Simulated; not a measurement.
# TiRh3: the cost of one run

Method: DFT PBE, scalar-relativistic, plane waves, PAW.

## 1. The system as given

It takes space group Pm-3m (No. 221, cubic). Conventional cell: a = 3.826 Å, b = 3.826 Å, c = 3.826 Å, α = 90.00°, β = 90.00°, γ = 90.00°. Around Ti (site symmetry m-3m) lie 12 Rh at 2.71 Å. Rh (site symmetry 4/mmm) is surrounded by 4 Ti at 2.71 Å and 8 Rh at 2.71 Å.

Structure file:

```
Ti Rh
1.0
     3.82597    0.00000    0.00000
     0.00000    3.82597    0.00000
     0.00000    0.00000    3.82597
Ti Rh
1 3
Direct
  0.00000 0.00000 0.00000
  0.50000 0.50000 0.00000
  0.50000 0.00000 0.50000
  0.00000 0.50000 0.50000
```

This is candidate A: structure listed in a database for this formula (Pm-3m, No. 221).

(A quick probe on a coarse mesh, which set the mesh and smearing, is not shown.)

## 3. Rough relaxation on the coarse mesh (candidate A)

input.yaml

```yaml
crystal:
  lattice:
    - [3.82597031, 0.0, 0.0]
    - [0.0, 3.82597031, 0.0]
    - [0.0, 0.0, 3.82597031]
  atoms:
    - { symbol: Ti, position: [0.0, 0.0, 0.0] }
    - { symbol: Rh, position: [0.5, 0.5, 0.0] }
    - { symbol: Rh, position: [0.5, 0.0, 0.5] }
    - { symbol: Rh, position: [0.0, 0.5, 0.5] }
basis:
  ecutwfc: 420
kpoints:
  mp_grid: { grid: [4, 4, 4] }
hamiltonian:
  xc: pbe
scf:
  occupations: { method: gaussian, width: 0.1 }
  lower_state_search: "off"
output:
  forces: true
  stress: true
  eigenvalues: true
relax:
  adjacent_minimum: "off"
  f_tol: 0.04
  max_steps: 70
  cell: { stress_tol: 0.4 }
```

Run with:

```console
$ dft run input.yaml --threads 1 --pin off --max-ram 2560MiB --backend cpu --events-out ev --progress --plain --runs-dir out
```

What time and memory should one allow on 1 thread of Arm Neoverse V2, shared host?

About 5.2 s, with a peak of 0.32 GiB.
